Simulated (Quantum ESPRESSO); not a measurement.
Crystal: ZrB.

```
CELL_PARAMETERS angstrom
0.00000 2.32500 2.32500
2.32500 0.00000 2.32500
2.32500 2.32500 0.00000
ATOMIC_POSITIONS crystal
Zr 0.00000 0.00000 0.00000
B 0.50000 0.50000 0.50000
```

Base run:

* Program: Quantum ESPRESSO 7.5
* Functional: PBEsol
* Potentials or basis: GBRV 1.5 PBEsol
* Cutoff: 612 eV
* Density cutoff: 4898 eV
* k mesh: 10 × 10 × 10
* Occupations: fermi-dirac, width 0.05 eV
* Spin: no spin polarisation
* Hubbard terms: Zr d U = 8 eV

Its results: band gap on the k mesh none (metal or under the smearing width); pressure 47.0 GPa.

Q: After a change of settings the same cell gave: band gap on the k mesh none (metal or under the smearing width); pressure 36.5 GPa. Which change was it?
A. hubbard terms from Zr d U = 8 eV to Zr d U = 2 eV
B. hubbard terms from Zr d U = 8 eV to none
C. hubbard terms from Zr d U = 8 eV to Zr d U = 4 eV

A: C.

Caveats: the pressure on the cell as given is tens of GPa; U without spin polarisation on a metal has little footing; the U is typed as a test and isn't derived for this compound.

Not every run made on this cell is shown here.

Wall time of the runs with 2 atoms in the input: PBEsol single point, 8.8 s; PBEsol+U single point (7 runs), 8 to 15 s each. They ran on 2 MPI ranks of Intel Xeon Platinum 8375C (Ice Lake). Each time covers all that its run computed. The hosts were shared with other jobs.
